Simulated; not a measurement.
**CH₆HfO₃Se: a spread of methods and bases**

Aim: run CH₆HfO₃Se under a spread of inputs, and see what each costs and gives.

The runs use an electronic-structure code, Gaussian basis; the settings change from run to run.

### Step 1. The geometry

The structure was relaxed beforehand with PBE0-D4 in a triple-zeta def2 set. Hf takes a core potential in def2 sets; no spin-orbit term is included.

12 atoms, charge 0, spin multiplicity 1.

Atoms are counted from 1 here; the program's logs count them from 0.

Bond lengths: C1–O2 1.389 Å, C1–H7 1.095 Å, C1–H8 1.094 Å, C1–H9 1.095 Å, O2–Hf3 1.903 Å, Hf3–O4 1.918 Å, Hf3–O5 1.920 Å, Hf3–Se6 2.619 Å, O4–H10 0.951 Å, O5–H11 0.951 Å, Se6–H12 1.472 Å. Angles: O2–C1–H7 110.7°, O2–C1–H8 110.1°, O2–C1–H9 110.6°, H7–C1–H8 108.4°, H7–C1–H9 108.6°, H8–C1–H9 108.4°, C1–O2–Hf3 172.7°, O2–Hf3–O4 112.2°, O2–Hf3–O5 111.5°, O2–Hf3–Se6 103.2°, O4–Hf3–O5 109.4°, O4–Hf3–Se6 110.2°, O5–Hf3–Se6 110.3°, Hf3–O4–H10 170.6°, Hf3–O5–H11 164.4°, Hf3–Se6–H12 90.7°.

Coordinates:

```xyz
12
CH6HfO3Se
C     0.4517   -2.3929    0.0371
O     0.2566   -1.0181    0.0828
Hf   -0.1824    0.8305   -0.0224
O    -0.5728    1.3800   -1.8180
O    -1.6659    1.2665    1.1151
Se    1.9932    2.0128    0.8302
H     0.3562   -2.7640   -0.9885
H     1.4522   -2.6429    0.4032
H    -0.2839   -2.9072    0.6640
H    -0.9128    1.6070   -2.6762
H    -2.2997    1.2951    1.8234
H     1.4076    3.3333    0.5494
```

### Step 2. BCCD(T)/def2-mTZVP

Options: charge +1, multiplicity 2, atoms shaken by 0.08 Å, correlated electrons set to outside_noble_gas, 1 DIIS vectors, high accuracy.

Contents of in.yaml:

```yaml
crystal:
  periodic: [false, false, false]
  atoms:
    - {symbol: C, position_ang: [0.362631, -2.403192, -0.030649]}
    - {symbol: O, position_ang: [0.303503, -1.187681, -0.000948]}
    - {symbol: Hf, position_ang: [-0.143931, 0.856772, -0.106163]}
    - {symbol: O, position_ang: [-0.608350, 1.347902, -1.810715]}
    - {symbol: O, position_ang: [-1.646922, 1.420277, 1.166074]}
    - {symbol: Se, position_ang: [1.962258, 1.924603, 0.784301]}
    - {symbol: H, position_ang: [0.358972, -2.739753, -1.036087]}
    - {symbol: H, position_ang: [1.428752, -2.585495, 0.289764]}
    - {symbol: H, position_ang: [-0.272064, -2.971418, 0.820404]}
    - {symbol: H, position_ang: [-0.963990, 1.718683, -2.666903]}
    - {symbol: H, position_ang: [-2.353188, 1.223883, 1.781500]}
    - {symbol: H, position_ang: [1.398416, 3.360930, 0.529534]}
basis:
  gaussian: {orbitals: def2-mTZVP}
total_charge: 1
magnetization: {spin_polarized: true, initial_magnetization: 1}
hamiltonian: {xc: {name: HF}}
correlation: {method: bccd_t, electrons: outside_noble_gas, diis_vectors: 1}
accuracy: high
```

Command:

```sh
$ dft run in.yaml --threads 2 --pin off --events-out ev --progress --plain --max-ram 32768MiB --backend cuda --devices 0, --max-vram 18GiB
```

Output:

```text
Functional definition: HF
  name "HF"
  cite "Fock, Z. Phys. 61, 126 (1930) doi:10.1007/BF01340294"
  parent pbe
  exchange = exact_x
  correlation = 0
3517 factors; integrals over basis functions are off by at most 4.2e-7 eV
mean field evaluation 1: about -73814.6095 eV, gradient 6.4e1 eV
mean field evaluation 2: about -73814.7230 eV, gradient 6.4e1 eV
mean field evaluation 4: about -73829.5902 eV, gradient 5.2e0 eV
mean field evaluation 8: about -73829.7928 eV, gradient 6.9e-1 eV
mean field evaluation 16: about -73829.7989 eV, gradient 2.6e-8 eV
mean field evaluation 32: about -73825.5835 eV, gradient 2.1e1 eV
mean field evaluation 64: about -73828.5084 eV, gradient 4.8e0 eV
mean field evaluation 96: about -73814.4682 eV, gradient 4.6e1 eV
mean field evaluation 128: about -73828.5050 eV, gradient 1.1e0 eV
mean field evaluation 160: about -73828.6511 eV, gradient 4.9e-1 eV
mean field evaluation 192: about -73824.9352 eV, gradient 1.4e1 eV
mean field evaluation 224: about -73828.5724 eV, gradient 2.3e-1 eV
mean field evaluation 256: about -73828.6327 eV, gradient 8.0e-1 eV
mean field evaluation 288: about -73829.7985 eV, gradient 1.2e-1 eV
mean field evaluation 320: about -73828.1196 eV, gradient 3.0e-2 eV
mean field evaluation 352: about -73828.4694 eV, gradient 3.6e-1 eV
mean field evaluation 384: about -73829.2877 eV, gradient 1.4e0 eV
mean field evaluation 416: about -73826.8669 eV, gradient 3.9e-1 eV
mean field evaluation 448: about -73826.4933 eV, gradient 5.7e0 eV
mean field evaluation 480: about -73826.2853 eV, gradient 2.0e-2 eV
mean field evaluation 512: about -73829.7920 eV, gradient 9.9e-1 eV
mean field evaluation 544: about -73828.5145 eV, gradient 2.8e-1 eV
mean field evaluation 576: about -73828.6176 eV, gradient 2.0e0 eV
mean field evaluation 608: about -73828.6082 eV, gradient 7.8e-1 eV
mean field evaluation 640: about -73828.4061 eV, gradient 7.6e-1 eV
mean field evaluation 672: about -73828.3177 eV, gradient 2.1e0 eV
mean field evaluation 704: about -73829.1949 eV, gradient 4.2e-2 eV
mean field -73829.83930571 eV, -2713.1965508225 hartree, gradient 2.7e-8 eV, S^2 0.770454; 19 other end points of the search recorded, 0 dependent functions left out
determinant -73829.83930571 eV, -2713.1965508225 hartree, with singles and doubles -73855.89187636 eV, -2714.1539651347 hartree
determinant -73829.79890382 eV, -2713.1950660803 hartree, with singles and doubles -73856.12490315 eV, -2714.1625287114 hartree
determinant -73829.34771115 eV, -2713.1784850554 hartree, with singles and doubles -73855.31786599 eV, -2714.1328706425 hartree
determinant -73829.19494503 eV, -2713.1728710041 hartree, with singles and doubles -73855.88543822 eV, -2714.1537285376 hartree
determinant -73828.34373918 eV, -2713.1415897661 hartree, with singles and doubles -73853.97141233 eV, -2714.0833893832 hartree
determinant -73828.11978909 eV, -2713.1333597521 hartree, with singles and doubles -73854.86794963 eV, -2714.1163365213 hartree
determinant -73826.85803316 eV, -2713.0869910768 hartree, with singles and doubles -73852.32927107 eV, -2714.0230418051 hartree
determinant -73829.83930571 eV, -2713.1965508225 hartree, with singles and doubles -73855.89877744 eV, -2714.1542187448 hartree
determinant -73829.79890382 eV, -2713.1950660803 hartree, with singles and doubles -73856.13306170 eV, -2714.1628285323 hartree
determinant -73829.34771115 eV, -2713.1784850554 hartree, with singles and doubles -73855.32540904 eV, -2714.1331478445 hartree
determinant -73829.19494503 eV, -2713.1728710041 hartree, with singles and doubles -73855.88894900 eV, -2714.1538575562 hartree
determinant -73829.83930571 eV, -2713.1965508225 hartree, with singles and doubles -73855.90596573 eV, -2714.1544829096 hartree
determinant -73829.79890382 eV, -2713.1950660803 hartree, with singles and doubles -73856.13606252 eV, -2714.1629388107 hartree
determinant -73829.19494503 eV, -2713.1728710041 hartree, with singles and doubles -73856.05574524 eV, -2714.1599872049 hartree
22 core orbitals not correlated: weight in the atoms' cores, before any rotation towards them, 0.947 or more for the frozen orbitals, at most 0.042 for the correlated occupied ones
reference -73829.79890382 eV, -2713.1950660803 hartree; 19, 18 occupied and 140, 141 virtual orbitals, 3517 factors
second order -25.58827478 eV of doubles, -0.00000000 eV of singles
cycle   1  -26.17366206 eV  change    1.6e-1 eV  update   3.6e-2
cycle   2  -26.20422703 eV  change   -3.1e-2 eV  update   1.2e-2
cycle   3  -26.21246049 eV  change   -8.2e-3 eV  update   4.3e-3
cycle   4  -26.20764507 eV  change    4.8e-3 eV  update   1.4e-3
cycle   5  -26.21102658 eV  change   -3.4e-3 eV  update   1.2e-3
cycle   6  -26.20974120 eV  change    1.3e-3 eV  update   5.9e-4
cycle   7  -26.21014816 eV  change   -4.1e-4 eV  update   5.7e-4
cycle   8  -26.21022254 eV  change   -7.4e-5 eV  update   3.9e-4
cycle   9  -26.21081726 eV  change   -5.9e-4 eV  update   3.1e-4
cycle  10  -26.21047089 eV  change    3.5e-4 eV  update   2.1e-4
cycle  11  -26.21054237 eV  change   -7.1e-5 eV  update   1.7e-4
cycle  12  -26.21057397 eV  change   -3.2e-5 eV  update   1.4e-4
cycle  13  -26.21071802 eV  change   -1.4e-4 eV  update   1.1e-4
cycle  14  -26.21063458 eV  change    8.3e-5 eV  update   8.0e-5
cycle  15  -26.21064769 eV  change   -1.3e-5 eV  update   6.5e-5
cycle  16  -26.21065918 eV  change   -1.1e-5 eV  update   4.8e-5
cycle  17  -26.21066566 eV  change   -6.5e-6 eV  update   3.8e-5
cycle  18  -26.21066887 eV  change   -3.2e-6 eV  update   3.5e-5
cycle  19  -26.21066586 eV  change    3.0e-6 eV  update   2.2e-5
cycle  20  -26.21066963 eV  change   -3.8e-6 eV  update   1.9e-5
cycle  21  -26.21066035 eV  change    9.3e-6 eV  update   1.6e-5
cycle  22  -26.21067025 eV  change   -9.9e-6 eV  update   1.4e-5
cycle  23  -26.21066679 eV  change    3.5e-6 eV  update   1.1e-5
cycle  24  -26.21066785 eV  change   -1.1e-6 eV  update   1.0e-5
cycle  25  -26.21066477 eV  change    3.1e-6 eV  update   8.9e-6
cycle  26  -26.21066904 eV  change   -4.3e-6 eV  update   7.9e-6
cycle  27  -26.21066675 eV  change    2.3e-6 eV  update   6.1e-6
cycle  28  -26.21066705 eV  change   -3.0e-7 eV  update   6.1e-6
cycle  29  -26.21068304 eV  change   -1.6e-5 eV  update   5.6e-6
cycle  30  -26.21068417 eV  change   -1.1e-6 eV  update   4.9e-6
cycle  31  -26.21068608 eV  change   -1.9e-6 eV  update   4.7e-6
cycle  32  -26.21068461 eV  change    1.5e-6 eV  update   4.0e-6
cycle  33  -26.21068506 eV  change   -4.4e-7 eV  update   3.9e-6
cycle  34  -26.21068460 eV  change    4.6e-7 eV  update   3.6e-6
cycle  35  -26.21068569 eV  change   -1.1e-6 eV  update   3.4e-6
cycle  36  -26.21068501 eV  change    6.8e-7 eV  update   2.8e-6
cycle  37  -26.21068523 eV  change   -2.2e-7 eV  update   2.8e-6
cycle  38  -26.21068522 eV  change    9.4e-9 eV  update   2.5e-6
cycle  39  -26.21068567 eV  change   -4.5e-7 eV  update   2.4e-6
cycle  40  -26.21068545 eV  change    2.2e-7 eV  update   1.9e-6
cycle  41  -26.21068552 eV  change   -6.7e-8 eV  update   1.9e-6
cycle  42  -26.21068561 eV  change   -9.6e-8 eV  update   1.7e-6
cycle  43  -26.21068572 eV  change   -1.0e-7 eV  update   1.5e-6
cycle  44  -26.21068581 eV  change   -9.4e-8 eV  update   1.1e-6
cycle  45  -26.21068579 eV  change    1.5e-8 eV  update   1.1e-6
cycle  46  -26.21068589 eV  change   -9.6e-8 eV  update   8.8e-7
cycle  47  -26.21068586 eV  change    3.0e-8 eV  update   7.6e-7
cycle  48  -26.21068603 eV  change   -1.7e-7 eV  update   5.3e-7
cycle  49  -26.21068600 eV  change    3.1e-8 eV  update   4.5e-7
cycle  50  -26.21068605 eV  change   -5.1e-8 eV  update   3.3e-7
cycle  51  -26.21068602 eV  change    2.8e-8 eV  update   2.6e-7
cycle  52  -26.21068610 eV  change   -8.1e-8 eV  update   1.6e-7
cycle  53  -26.21068608 eV  change    1.7e-8 eV  update   1.2e-7
cycle  54  -26.21068610 eV  change   -1.3e-8 eV  update   7.8e-8
cycle  55  -26.21068609 eV  change    6.7e-9 eV  update   6.0e-8
cycle  56  -26.21068611 eV  change   -2.2e-8 eV  update   3.6e-8
cycle  57  -26.21068611 eV  change    6.4e-9 eV  update   2.6e-8
cycle  58  -26.21068611 eV  change   -1.8e-9 eV  update   1.8e-8
cycle  59  -26.21068611 eV  change  -5.7e-10 eV  update   1.5e-8
cycle  60  -26.21068611 eV  change   -6.4e-9 eV  update   1.0e-8
cycle  61  -26.21068611 eV  change    3.2e-9 eV  update   8.1e-9
cycle  62  -26.21068611 eV  change  -3.7e-10 eV  update   6.1e-9
cycle  63  -26.21068611 eV  change  -8.2e-10 eV  update   5.6e-9
cycle  64  -26.21068611 eV  change   -2.5e-9 eV  update   3.7e-9
perturbative correction -1.14209387 eV, -0.0419711757 hartree
Total energy: -73857.15168381 eV, -2714.2002622045 hartree
```

Wall time 52 s (1 × H100 (card shared with other runs) with 2 threads, shared host); peak host memory 2.1 GiB.

⟨S²⟩ 0.761.

### Step 3. BLYP/def2-SVPD

Set apart from the defaults: charge -1, multiplicity 2, D3(BJ) dispersion.

Contents of in.yaml:

```yaml
crystal:
  periodic: [false, false, false]
  atoms:
    - {symbol: C, position_ang: [0.451712, -2.392932, 0.037096]}
    - {symbol: O, position_ang: [0.256632, -1.018102, 0.082772]}
    - {symbol: Hf, position_ang: [-0.182420, 0.830471, -0.022415]}
    - {symbol: O, position_ang: [-0.572835, 1.380023, -1.818032]}
    - {symbol: O, position_ang: [-1.665920, 1.266476, 1.115129]}
    - {symbol: Se, position_ang: [1.993170, 2.012785, 0.830191]}
    - {symbol: H, position_ang: [0.356224, -2.764015, -0.988485]}
    - {symbol: H, position_ang: [1.452239, -2.642922, 0.403154]}
    - {symbol: H, position_ang: [-0.283901, -2.907238, 0.663955]}
    - {symbol: H, position_ang: [-0.912787, 1.607027, -2.676175]}
    - {symbol: H, position_ang: [-2.299719, 1.295103, 1.823415]}
    - {symbol: H, position_ang: [1.407616, 3.333344, 0.549374]}
basis:
  gaussian: {orbitals: def2-SVPD}
total_charge: -1
magnetization: {spin_polarized: true, initial_magnetization: 1}
hamiltonian: {xc: {name: BLYP}, dispersion: d3bj}
```

Command:

```sh
$ dft run in.yaml --threads 2 --pin off --events-out ev --progress --plain --max-ram 32768MiB --backend cpu
```

Output:

```text
Functional definition: BLYP
  name "BLYP"
  cite "Becke, Phys. Rev. A 38, 3098 (1988) doi:10.1103/PhysRevA.38.3098"
  cite "Lee, Yang & Parr, Phys. Rev. B 37, 785 (1988) doi:10.1103/PhysRevB.37.785"
  parameter beta = 0.0042
  parameter a = 0.04918
  parameter b = 0.132
  parameter c = 0.2533
  parameter d = 0.349
  exchange = b88_x(beta = beta)
  correlation = lyp_c(a = a, b = b, c = c, d = d)
1879 factors; their error is unknown
mean field evaluation 1: about -73910.4230 eV, gradient 5.9e1 eV
mean field evaluation 2: about -73812.5981 eV, gradient 1.6e2 eV
mean field evaluation 4: about -73922.6879 eV, gradient 1.4e1 eV
mean field evaluation 8: about -73924.2905 eV, gradient 5.1e-1 eV
mean field evaluation 16: about -73924.1966 eV, gradient 3.3e-2 eV
mean field evaluation 32: about -73921.9465 eV, gradient 1.1e1 eV
mean field -73924.19660627 eV, -2716.6641176603 hartree, gradient 1.2e-5 eV, S^2 0.750130; 8 other end points of the search recorded, 0 dependent functions left out
reference -73924.19703089 eV, -2716.6641332648 hartree; 42, 41 occupied and 171, 172 virtual orbitals, 1879 factors
Total energy: -73924.72708568 eV, -2716.6836124190 hartree
```

Run time: 31 s. Hardware: 2 threads, shared host.

⟨S²⟩ 0.750.

### Step 4. PBE0/def2-mTZVPP

in.yaml, as its differences from that of step 3:

```diff
@@ -16,5 +16,4 @@
 basis:
-  gaussian: {orbitals: def2-SVPD}
-total_charge: -1
-magnetization: {spin_polarized: true, initial_magnetization: 1}
-hamiltonian: {xc: {name: BLYP}, dispersion: d3bj}
+  gaussian: {orbitals: def2-mTZVPP}
+hamiltonian: {xc: {name: PBE0}}
+output: {forces: true}
```

Same command.

Output:

```text
Functional definition: PBE0
  name "PBE0"
  cite "Adamo & Barone, J. Chem. Phys. 110, 6158 (1999) doi:10.1063/1.478522"
  cite "Perdew, Burke & Ernzerhof, Phys. Rev. Lett. 77, 3865 (1996) doi:10.1103/PhysRevLett.77.3865"
  parent pbe
  parameter a = 0.25
  parameter kappa = 0.804
  parameter beta = 0.06672455060314922
  exchange = (1 - a)*pbe_x(kappa = kappa, mu = beta*pi^2/3) + a*exact_x
  correlation = pbe_c(beta = beta)
1848 factors; integrals over basis functions are off by at most 1.2e-3 eV
mean field evaluation 1: about -73909.9321 eV, gradient 9.5e1 eV
mean field evaluation 2: about -73856.2634 eV, gradient 1.9e2 eV
mean field evaluation 4: about -73924.7603 eV, gradient 1.0e1 eV
mean field evaluation 8: about -73925.1161 eV, gradient 1.0e0 eV
mean field evaluation 16: about -73925.1189 eV, gradient 3.0e-4 eV
mean field -73925.11886869 eV, -2716.6980101790 hartree, gradient 8.8e-6 eV, S^2 0.000000; 0 other end points of the search recorded, 0 dependent functions left out
the calculation of the forces begins
reference -73925.11890146 eV, -2716.6980113834 hartree; 41, 41 occupied and 152, 152 virtual orbitals, 1848 factors
Total energy: -73925.11890146 eV, -2716.6980113834 hartree
Atom 0 at     0.451712    -2.392932     0.037096 Å, force    -0.019656    -0.035964    -0.020824 eV/Å
Atom 1 at     0.256632    -1.018102     0.082772 Å, force     0.054915    -0.142566     0.030321 eV/Å
Atom 2 at    -0.182420     0.830471    -0.022415 Å, force     0.125970     0.011314     0.088096 eV/Å
Atom 3 at    -0.572835     1.380023    -1.818032 Å, force     0.008067     0.074789    -0.179815 eV/Å
Atom 4 at    -1.665920     1.266476     1.115129 Å, force    -0.183264     0.117012     0.026970 eV/Å
Atom 5 at     1.993170     2.012785     0.830191 Å, force     0.011006     0.065165     0.000522 eV/Å
Atom 6 at     0.356224    -2.764015    -0.988485 Å, force     0.001016    -0.009604    -0.013133 eV/Å
Atom 7 at     1.452239    -2.642922     0.403154 Å, force     0.015088    -0.005156     0.005884 eV/Å
Atom 8 at    -0.283901    -2.907238     0.663955 Å, force    -0.007938    -0.011045     0.009586 eV/Å
Atom 9 at    -0.912787     1.607027    -2.676175 Å, force    -0.046792    -0.006509    -0.017697 eV/Å
Atom 10 at    -2.299719     1.295103     1.823415 Å, force     0.008585    -0.045508     0.055959 eV/Å
Atom 11 at     1.407616     3.333344     0.549374 Å, force     0.033002    -0.011928     0.014130 eV/Å
Dipole moment:    -0.615129    -0.369651    -0.207024 e Å
```

Wall time 11 s (2 threads, shared host).

Largest force 0.219 eV/Å, dipole 3.59 D.

### Step 5. B97/def2-TZVPP

This run has multiplicity 3, coordinates scaled by 1.12.

Contents of in.yaml:

```yaml
crystal:
  periodic: [false, false, false]
  atoms:
    - {symbol: C, position_ang: [0.505917, -2.680084, 0.041548]}
    - {symbol: O, position_ang: [0.287428, -1.140274, 0.092704]}
    - {symbol: Hf, position_ang: [-0.204311, 0.930128, -0.025104]}
    - {symbol: O, position_ang: [-0.641575, 1.545625, -2.036196]}
    - {symbol: O, position_ang: [-1.865830, 1.418453, 1.248944]}
    - {symbol: Se, position_ang: [2.232350, 2.254319, 0.929813]}
    - {symbol: H, position_ang: [0.398971, -3.095697, -1.107103]}
    - {symbol: H, position_ang: [1.626508, -2.960073, 0.451532]}
    - {symbol: H, position_ang: [-0.317970, -3.256106, 0.743630]}
    - {symbol: H, position_ang: [-1.022322, 1.799870, -2.997316]}
    - {symbol: H, position_ang: [-2.575685, 1.450515, 2.042225]}
    - {symbol: H, position_ang: [1.576529, 3.733345, 0.615299]}
basis:
  gaussian: {orbitals: def2-TZVPP}
magnetization: {spin_polarized: true, initial_magnetization: 2}
hamiltonian: {xc: {name: B97}}
```

Same command.

Output:

```text
Functional definition: B97
  name "B97"
  cite "Becke, J. Chem. Phys. 107, 8554 (1997) doi:10.1063/1.475007"
  parameter cx = 0.1943
  parameter cx0 = 0.8094
  parameter cx1 = 0.5073
  parameter cx2 = 0.7481
  parameter css0 = 0.1737
  parameter css1 = 2.3487
  parameter css2 = -2.4868
  parameter cos0 = 0.9454
  parameter cos1 = 0.7471
  parameter cos2 = -4.5961
  exchange = spin_sum(e_x_unif_s*poly(b97_u_x, cx0, cx1, cx2)) + cx*exact_x
  correlation = spin_sum(e_c_pw_same_spin*poly(b97_u_same, css0, css1, css2))
      + integral(e_c_pw_opposite_spin*poly(b97_u_opposite, cos0, cos1, cos2))
1754 factors; their error is unknown
mean field evaluation 1: about -73900.8836 eV, gradient 8.1e1 eV
mean field evaluation 2: about -73410.6423 eV, gradient 2.8e2 eV
mean field evaluation 4: about -73923.7653 eV, gradient 3.1e1 eV
mean field evaluation 8: about -73928.9236 eV, gradient 2.3e0 eV
mean field evaluation 16: about -73929.2815 eV, gradient 4.1e-1 eV
mean field evaluation 32: about -73929.2819 eV, gradient 3.4e-4 eV
mean field evaluation 64: about -73929.2558 eV, gradient 1.8e0 eV
mean field -73929.28194453 eV, -2716.8510003943 hartree, gradient 5.7e-6 eV, S^2 2.005397; 10 other end points of the search recorded, 0 dependent functions left out
reference -73929.28198305 eV, -2716.8510018101 hartree; 42, 40 occupied and 270, 272 virtual orbitals, 1754 factors
Total energy: -73929.28198305 eV, -2716.8510018101 hartree
```

Run time: 3.2 min. Hardware: 2 threads, shared host; peak memory 2.3 GiB.

⟨S²⟩ 2.005.

[end of part 1 of 2]

Hardware used for the timed runs behind this: 2 threads (processor not recorded), plus one NVIDIA H100 GPU for one of the runs. Some GPUs were shared with other jobs. The program was a development build.
